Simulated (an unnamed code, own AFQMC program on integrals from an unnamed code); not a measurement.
# Ga2GeH (quartet): quantum Monte Carlo beside coupled cluster at scale of all distances = 1.140, cc-pVDZ

How near does AFQMC come to the top of the ladder for Ga2GeH (quartet)?

The runs use the unnamed code, Gaussian basis, and an in-house AFQMC program on its integrals; all values are calculated; cc-pVDZ, frozen cores.

Plan: PBE (unrestricted); r2SCAN (unrestricted); PBE0 (unrestricted); B3LYP (unrestricted); wB97M-V (unrestricted); B2PLYP (unrestricted); CCSD(T) on UHF; CCSDT(Q) on UHF; Phaseless AFQMC, CISD trial on UHF; Phaseless AFQMC, single-determinant trial on UHF; Free-projection AFQMC, CISD trial on UHF.

2 further runs of the same task are left out: 2 that didn't finish. Runs told in other sessions of the task aren't counted.

### 1 The system

The geometry derives from a PBE0/def2-TZVP stationary point (not a proven minimum). All distances are scaled together. No spin-orbit coupling is included. The filled d shell of Ga, Ge may be among the frozen orbitals whatever the setting's name suggests.

4 atoms, charge 0, spin multiplicity 4.

Atoms are counted from 1 here; the program's logs count them from 0.

No contacts short enough for the rule that draws bonds.

### 2 PBE (unrestricted)

File in.yaml:

```yaml
crystal:
  periodic: [false, false, false]
  atoms:
    - {symbol: Ga, position_ang: [0.000006, -0.267025, 2.584594]}
    - {symbol: Ga, position_ang: [0.000003, -0.589706, -0.391337]}
    - {symbol: Ge, position_ang: [0.000006, -0.241304, -3.153831]}
    - {symbol: H, position_ang: [-0.000015, 1.098035, 0.960573]}
basis:
  gaussian: {orbitals: cc-pVDZ}
magnetization: {spin_polarized: true, initial_magnetization: 3}
hamiltonian: {xc: {name: PBE}}
output: {orbitals: {seedname: orbitals}}
```

On the command line:

```bash
dft run in.yaml --threads 1 --pin off --events-out ev --progress --plain --max-ram 1382MiB
```

Log:

```text
Functional definition: PBE
  name "PBE"
  cite "Perdew, Burke & Ernzerhof, Phys. Rev. Lett. 77, 3865 (1996) doi:10.1103/PhysRevLett.77.3865"
  parent pbe
  parameter kappa = 0.804
  parameter beta = 0.06672455060314922
  exchange = pbe_x(kappa = kappa, mu = beta*pi^2/3)
  correlation = pbe_c(beta = beta)
1013 factors; integrals over basis functions are off by at most 1.1e-3 eV
mean field evaluation 1: about -161260.1742 eV, gradient 1.2e1 eV
mean field evaluation 2: about -161246.6809 eV, gradient 3.1e1 eV
mean field evaluation 4: about -161261.2711 eV, gradient 4.0e0 eV
mean field evaluation 8: about -161261.4721 eV, gradient 1.5e-1 eV
mean field evaluation 16: about -161261.4724 eV, gradient 3.9e-5 eV
mean field evaluation 32: about -161257.6182 eV, gradient 6.4e0 eV
mean field -161261.47241539 eV, -5926.2498043137 hartree, gradient 3.9e-5 eV, S^2 3.754049; 6 other end points of the search recorded, 0 dependent functions left out
reference -161261.47245406 eV, -5926.2498057349 hartree; 49, 46 occupied and 37, 40 virtual orbitals, 1013 factors
Total energy: -161261.47245406 eV, -5926.2498057349 hartree
```

It took 8.5 s on 1 thread of Intel Xeon 6975P-C (Granite Rapids), shared host.

From the report: ⟨S²⟩ of the determinant 3.754 (pure quartet: 3.75).

### 3 r2SCAN (unrestricted)

in.yaml, as its differences from that of step 2:

```diff
@@ -10,3 +10,2 @@
 magnetization: {spin_polarized: true, initial_magnetization: 3}
-hamiltonian: {xc: {name: PBE}}
-output: {orbitals: {seedname: orbitals}}
+hamiltonian: {xc: {name: r2SCAN}}
```

Same command.

Log, shortened:

```text
Functional definition: r2SCAN
  name "r2SCAN"
  cite "Furness, Kaplan, Ning, Perdew & Sun, J. Phys. Chem. Lett. 11, 8208 (2020) doi:10.1021/acs.jpclett.0c02405"
  cite "Furness, Kaplan, Ning, Perdew & Sun, J. Phys. Chem. Lett. 11, 9248 (2020) doi:10.1021/acs.jpclett.0c03077"
  parent r2scan
[...]
1013 factors; integrals over basis functions are off by at most 1.1e-3 eV
[...]
mean field -161284.41662448 eV, -5927.0929884454 hartree, gradient 8.3e-5 eV, S^2 3.762980; 4 other end points of the search recorded, 0 dependent functions left out
reference -161284.41663954 eV, -5927.0929889989 hartree; 49, 46 occupied and 37, 40 virtual orbitals, 1013 factors
Total energy: -161284.41663954 eV, -5927.0929889989 hartree
```

It took 16 s on 1 thread of Intel Xeon 6975P-C (Granite Rapids), shared host.

From the report: ⟨S²⟩ of the determinant 3.763 (pure quartet: 3.75).

### 4 PBE0 (unrestricted)

in.yaml, as its differences from that of step 3:

```diff
@@ -10,2 +10,3 @@
 magnetization: {spin_polarized: true, initial_magnetization: 3}
-hamiltonian: {xc: {name: r2SCAN}}
+hamiltonian: {xc: {name: PBE0}}
+output: {orbitals: {seedname: orbitals}}
```

Launched as before.

Log:

```text
Functional definition: PBE0
  name "PBE0"
  cite "Adamo & Barone, J. Chem. Phys. 110, 6158 (1999) doi:10.1063/1.478522"
  cite "Perdew, Burke & Ernzerhof, Phys. Rev. Lett. 77, 3865 (1996) doi:10.1103/PhysRevLett.77.3865"
  parent pbe
  parameter a = 0.25
  parameter kappa = 0.804
  parameter beta = 0.06672455060314922
  exchange = (1 - a)*pbe_x(kappa = kappa, mu = beta*pi^2/3) + a*exact_x
  correlation = pbe_c(beta = beta)
1013 factors; integrals over basis functions are off by at most 1.1e-3 eV
mean field evaluation 1: about -161263.8086 eV, gradient 8.6e0 eV
mean field evaluation 2: about -161262.5100 eV, gradient 1.3e1 eV
mean field evaluation 4: about -161264.6792 eV, gradient 1.0e0 eV
mean field evaluation 8: about -161264.7021 eV, gradient 6.4e-2 eV
mean field evaluation 16: about -161264.7022 eV, gradient 2.4e-4 eV
mean field -161264.70224113 eV, -5926.3684982205 hartree, gradient 7.1e-5 eV, S^2 3.760242; 4 other end points of the search recorded, 0 dependent functions left out
reference -161264.70226992 eV, -5926.3684992785 hartree; 49, 46 occupied and 37, 40 virtual orbitals, 1013 factors
Total energy: -161264.70226992 eV, -5926.3684992785 hartree
```

It took 7.5 s on 1 thread of Intel Xeon 6975P-C (Granite Rapids), shared host; peak memory 0.34 GiB.

From the report: ⟨S²⟩ of the determinant 3.760 (pure quartet: 3.75).

### 5 B3LYP (unrestricted)

in.yaml, as its differences from that of step 4:

```diff
@@ -10,3 +10,2 @@
 magnetization: {spin_polarized: true, initial_magnetization: 3}
-hamiltonian: {xc: {name: PBE0}}
-output: {orbitals: {seedname: orbitals}}
+hamiltonian: {xc: {name: B3LYP}}
```

Launched as before.

Log, shortened:

```text
Functional definition: B3LYP
  name "B3LYP"
  cite "Stephens, Devlin, Chabalowski & Frisch, J. Phys. Chem. 98, 11623 (1994) doi:10.1021/j100096a001"
  cite "Becke, Phys. Rev. A 38, 3098 (1988) doi:10.1103/PhysRevA.38.3098"
  cite "Lee, Yang & Parr, Phys. Rev. B 37, 785 (1988) doi:10.1103/PhysRevB.37.785"
  cite "Vosko, Wilk & Nusair, Can. J. Phys. 58, 1200 (1980) doi:10.1139/p80-159"
[...]
1013 factors; integrals over basis functions are off by at most 1.1e-3 eV
[...]
mean field -161289.83000640 eV, -5927.2919265617 hartree, gradient 4.7e-5 eV, S^2 3.756078; 3 other end points of the search recorded, 0 dependent functions left out
reference -161289.83023851 eV, -5927.2919350916 hartree; 49, 46 occupied and 37, 40 virtual orbitals, 1013 factors
Total energy: -161289.83023851 eV, -5927.2919350916 hartree
```

Run time: 10 s. Hardware: 1 thread of Intel Xeon 6975P-C (Granite Rapids), shared host; peak memory 0.34 GiB.

From the report: ⟨S²⟩ of the determinant 3.756 (pure quartet: 3.75).

### 6 wB97M-V (unrestricted)

in.yaml, as its differences from that of step 5:

```diff
@@ -10,2 +10,3 @@
 magnetization: {spin_polarized: true, initial_magnetization: 3}
-hamiltonian: {xc: {name: B3LYP}}
+hamiltonian: {xc: {name: wB97M-V}}
+output: {orbitals: {seedname: orbitals}}
```

Launched as before.

Log, shortened:

```text
Functional definition: wB97M-V
  name "wB97M-V"
  cite "Mardirossian & Head-Gordon, J. Chem. Phys. 144, 214110 (2016) doi:10.1063/1.4952647"
  cite "Becke, J. Chem. Phys. 107, 8554 (1997) doi:10.1063/1.475007"
  cite "Vydrov & Van Voorhis, J. Chem. Phys. 133, 244103 (2010) doi:10.1063/1.3521275"
  # Of w^i u^j: cxij and so on, Table III.
[...]
  gx(w, u) = 1 - cx + cx01*u + cx10*w
  gss(w, u) = css00 + css04*u^4 + css10*w + css20*w^2 + css43*w^4*u^3
  gos(w, u) = cos00 + cos10*w + (cos20 + cos21*u)*w^2 + (cos60 + cos61*u)*w^6
[...]
      + integral(e_c_pw_mod_opposite_spin*gos(b97_w_opposite, b97_u_opposite)) + vv10(b, c)
1013 factors; integrals over basis functions are off by at most 1.1e-3 eV
263 factors; integrals over basis functions are off by at most 1.1e-5 eV
[...]
mean field -161276.64084254 eV, -5926.8072337298 hartree, gradient 4.7e-5 eV, S^2 3.766870; 4 other end points of the search recorded, 0 dependent functions left out
reference -161276.64088239 eV, -5926.8072351943 hartree; 49, 46 occupied and 37, 40 virtual orbitals, 1013 factors
Total energy: -161276.64088239 eV, -5926.8072351943 hartree
```

It took 30 s on 1 thread of Intel Xeon 6975P-C (Granite Rapids), shared host; peak memory 0.54 GiB.

From the report: ⟨S²⟩ of the determinant 3.767 (pure quartet: 3.75).

### 7 B2PLYP (unrestricted)

in.yaml, as its differences from that of step 6:

```diff
@@ -10,3 +10,3 @@
 magnetization: {spin_polarized: true, initial_magnetization: 3}
-hamiltonian: {xc: {name: wB97M-V}}
-output: {orbitals: {seedname: orbitals}}
+hamiltonian: {xc: {name: B2PLYP}}
+correlation: {electrons: outside_noble_gas}
```

The command is unchanged.

Log, shortened:

```text
Functional definition: B2PLYP
  name "B2PLYP"
  cite "Grimme, J. Chem. Phys. 124, 034108 (2006) doi:10.1063/1.2148954"
  cite "Becke, Phys. Rev. A 38, 3098 (1988) doi:10.1103/PhysRevA.38.3098"
  cite "Lee, Yang & Parr, Phys. Rev. B 37, 785 (1988) doi:10.1103/PhysRevB.37.785"
[...]
1013 factors; integrals over basis functions are off by at most 1.1e-3 eV
[...]
mean field -161250.03180144 eV, -5925.8293695058 hartree, gradient 6.1e-6 eV, S^2 3.768669; 2 other end points of the search recorded, 0 dependent functions left out
42 core orbitals not correlated: weight in the atoms' cores, before any rotation towards them, 0.999 or more for the frozen orbitals, at most 0.000 for the correlated occupied ones
reference -161250.03194761 eV, -5925.8293748772 hartree; 7, 4 occupied and 37, 40 virtual orbitals, 1013 factors
second order -5.45496124 eV of doubles, -0.00000000 eV of singles
Total energy: -161251.50478714 eV, -5925.8835007318 hartree
```

Run time: 9.5 s. Hardware: 1 thread of Intel Xeon 6975P-C (Granite Rapids), shared host; peak memory 0.36 GiB.

From the report: ⟨S²⟩ of the determinant 3.769 (pure quartet: 3.75).

### 8 CCSD(T) on UHF

in.yaml, as its differences from that of step 7:

```diff
@@ -10,3 +10,2 @@
 magnetization: {spin_polarized: true, initial_magnetization: 3}
-hamiltonian: {xc: {name: B2PLYP}}
-correlation: {electrons: outside_noble_gas}
+correlation: {method: ccsd_t, electrons: outside_noble_gas, hamiltonian_folder: ham}
```

Same command.

Log, shortened:

```text
Functional definition: HF
  name "HF"
  cite "Fock, Z. Phys. 61, 126 (1930) doi:10.1007/BF01340294"
  parent pbe
[...]
1013 factors; integrals over basis functions are off by at most 1.1e-3 eV
[...]
mean field -161153.76232460 eV, -5922.2915314857 hartree, gradient 2.0e-6 eV, S^2 3.809630; 11 other end points of the search recorded, 0 dependent functions left out
determinant -161153.76232460 eV, -5922.2915314857 hartree, with singles and doubles -161159.02595269 eV, -5922.4849662501 hartree
determinant -161152.69860890 eV, -5922.2524406547 hartree, with singles and doubles -161157.95097185 eV, -5922.4454614328 hartree
determinant -161152.28225375 eV, -5922.2371398852 hartree, with singles and doubles -161157.55292945 eV, -5922.4308336445 hartree
determinant -161151.73557716 eV, -5922.2170498910 hartree, with singles and doubles -161156.89512093 eV, -5922.4066596274 hartree
determinant -161151.72795321 eV, -5922.2167697159 hartree, with singles and doubles -161156.59557454 eV, -5922.3956515004 hartree
determinant -161151.56974374 eV, -5922.2109556252 hartree, with singles and doubles -161156.72573329 eV, -5922.4004347462 hartree
determinant -161151.02185473 eV, -5922.1908210755 hartree, with singles and doubles -161156.23079943 eV, -5922.3822462623 hartree
42 core orbitals not correlated: weight in the atoms' cores, before any rotation towards them, 1.000 or more for the frozen orbitals, at most 0.000 for the correlated occupied ones
reference -161153.76232460 eV, -5922.2915314857 hartree; 7, 4 occupied and 37, 40 virtual orbitals, 1013 factors
second order -4.02234586 eV of doubles, -0.00000000 eV of singles
cycle   1  -5.26360829 eV  change    2.0e-5 eV  update   4.3e-3
[...]
cycle  10  -5.26680735 eV  change    2.5e-6 eV  update   6.8e-6
perturbative correction -0.21897601 eV, -0.0080472201 hartree
Total energy: -161159.24810796 eV, -5922.4931303058 hartree
```

Wall time 52 s (1 thread of Intel Xeon 6975P-C (Granite Rapids), shared host); peak memory 0.33 GiB.

From the report: ⟨S²⟩ of the determinant 3.810 (pure quartet: 3.75); correlation -5.4858 eV; T1 0.039; largest double amplitude 0.05.

This run also writes the integrals to the folder ham.

(Part 1 of 2 ends here.)
